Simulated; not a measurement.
Program: an electronic-structure code.

input.yaml

```yaml
crystal:
  lattice:
    - [-2.457135, 4.255883, 5.4058]
    - [4.91427, 0.0, 5.4058]
    - [4.91427, 8.511765, 0.0]
  atoms:
    - { symbol: Si, position: [0.06232388, 0.59302184, 0.97441513] }
    - { symbol: B, position: [0.01384842, -0.00396281, 0.25693172] }
    - { symbol: O, position: [0.2878162, 0.50423518, 0.99628881] }
    - { symbol: O, position: [0.89721511, 0.54117936, 0.13312575] }
    - { symbol: O, position: [1.03314121, 0.16808614, 0.28544951], spin: 0.15 }
    - { symbol: O, position: [0.13368585, 0.01317941, 0.10077273], spin: 0.91 }
    - { symbol: O, position: [0.59600987, 1.07895107, 0.04905422], spin: -0.6 }
    - { symbol: O, position: [0.5536769, 0.36435111, 0.15394418], spin: -0.08 }
    - { symbol: Si, position: [0.09589473, 0.59158588, 0.44744452] }
    - { symbol: Si, position: [0.41555243, 0.90847745, 0.52550874] }
    - { symbol: Si, position: [0.00064361, -0.00248722, 0.75760618] }
    - { symbol: O, position: [0.31151363, 0.46998491, 0.48114372] }
    - { symbol: O, position: [0.92715945, 0.5887699, 0.60615721] }
    - { symbol: O, position: [0.98768545, 0.21343689, 0.774103] }
    - { symbol: O, position: [0.18137681, -0.04221662, 0.61255529] }
    - { symbol: O, position: [0.54971058, 0.99206491, 0.58264133] }
    - { symbol: O, position: [0.49462711, 0.28133171, 0.69989328] }
    - { symbol: Si, position: [0.60410008, 0.1156489, 0.20336713] }
    - { symbol: Si, position: [0.91731595, 0.39444472, 0.29727151] }
    - { symbol: Si, position: [0.49904024, 0.45372938, 0.53992245] }
    - { symbol: O, position: [0.81691664, 1.00611082, 0.2455017], spin: 0.12 }
    - { symbol: O, position: [0.44090388, 0.0216238, 0.34830704] }
    - { symbol: O, position: [0.49415107, 0.66693326, 0.55906844] }
    - { symbol: O, position: [0.70083361, 0.3899532, 0.41428218] }
    - { symbol: O, position: [0.05555802, 0.46864209, 0.35551778] }
    - { symbol: O, position: [0.09899816, 0.8179007, 0.35325284], spin: 0.06 }
    - { symbol: Si, position: [0.57472118, 0.03813571, 0.72497176] }
    - { symbol: Si, position: [0.90705211, 0.44627002, 0.77490252] }
    - { symbol: Si, position: [0.4956907, 0.52888693, 0.00293706] }
    - { symbol: O, position: [0.804131, 0.9747607, 0.72892604] }
    - { symbol: O, position: [0.43659837, -0.11409886, 0.86238306] }
    - { symbol: O, position: [0.48353446, 0.7680165, 0.00524481], spin: 0.05 }
    - { symbol: O, position: [0.67039395, 0.48845836, 0.85685984] }
    - { symbol: O, position: [0.03763588, 0.49522159, 0.85766104] }
    - { symbol: O, position: [0.03055338, 0.83306108, 0.91208627] }
magnetization:
  spin_polarized: true
basis:
  ecutwfc: 420.0
kpoints:
  mp_grid: { grid: [2, 2, 1] }
hamiltonian:
  xc: pbe
  pseudopotentials: { kind: paw, paw: { folder: soft_1 } }
scf:
  occupations: { method: gaussian, width: 0.02 }
  lower_state_search: "off"
  max_iter: 77
neb:
  images: 1
  f_tol: 0.05
  max_iterations: 8
  order_check: false
  final_atoms:
    - { symbol: Si, position: [0.06232388, 0.59302184, 0.97441513] }
    - { symbol: B, position: [0.01384842, -0.00396281, 0.25693172] }
    - { symbol: O, position: [0.2878162, 0.50423518, 0.99628881] }
    - { symbol: O, position: [0.89721511, 0.54117936, 0.13312575] }
    - { symbol: O, position: [1.03314121, 0.16808614, 0.28544951] }
    - { symbol: O, position: [0.13368585, 0.01317941, 0.10077273] }
    - { symbol: O, position: [0.59600987, 1.07895107, 0.04905422] }
    - { symbol: O, position: [0.5536769, 0.36435111, 0.15394418] }
    - { symbol: Si, position: [0.09589473, 0.59158588, 0.44744452] }
    - { symbol: Si, position: [0.41555243, 0.90847745, 0.52550874] }
    - { symbol: Si, position: [0.00064361, -0.00248722, 0.75760618] }
    - { symbol: O, position: [0.31151363, 0.46998491, 0.48114372] }
    - { symbol: O, position: [0.92715945, 0.5887699, 0.60615721] }
    - { symbol: O, position: [0.98768545, 0.21343689, 0.774103] }
    - { symbol: O, position: [0.18137681, -0.04221662, 0.61255529] }
    - { symbol: O, position: [0.54971058, 0.99206491, 0.58264133] }
    - { symbol: O, position: [0.49462711, 0.28133171, 0.69989328] }
    - { symbol: Si, position: [0.60410008, 0.1156489, 0.20336713] }
    - { symbol: Si, position: [0.91731595, 0.39444472, 0.29727151] }
    - { symbol: Si, position: [0.49904024, 0.45372938, 0.53992245] }
    - { symbol: O, position: [0.81691664, 1.00611082, 0.2455017] }
    - { symbol: O, position: [0.44090388, 0.0216238, 0.34830704] }
    - { symbol: O, position: [0.49415107, 0.66693326, 0.55906844] }
    - { symbol: O, position: [0.70083361, 0.3899532, 0.41428218] }
    - { symbol: O, position: [0.05555802, 0.46864209, 0.35551778] }
    - { symbol: O, position: [0.09899816, 0.8179007, 0.35325284] }
    - { symbol: Si, position: [0.57472118, 0.03813571, 0.72497176] }
    - { symbol: Si, position: [0.90705211, 0.44627002, 0.77490252] }
    - { symbol: Si, position: [0.4956907, 0.52888693, 0.00293706] }
    - { symbol: O, position: [0.804131, 0.9747607, 0.72892604] }
    - { symbol: O, position: [0.43659837, -0.11409886, 0.86238306] }
    - { symbol: O, position: [0.48353446, 0.7680165, 0.00524481] }
    - { symbol: O, position: [0.67039395, 0.48845836, 0.85685984] }
    - { symbol: O, position: [0.03763588, 0.49522159, 0.85766104] }
    - { symbol: O, position: [0.03055338, 0.83306108, 0.91208627] }
```

Command:

```bash
$ dft run input.yaml --threads 4 --pin off --max-ram 10240MiB --backend cpu --events-out ev --progress --plain --runs-dir out
```

**Question.** Does this input run?

**Answer.** The input was rejected before any iteration.

```
Error: invalid value for `neb.final_atoms`: is identical to crystal.atoms — the two endpoints must differ for a path to exist
```

The PBE path search behind this (35 atoms in its input) lasted 0.03 s of wall time on 4 threads of Arm Neoverse V2. The host was shared with other jobs. The program was a development build.
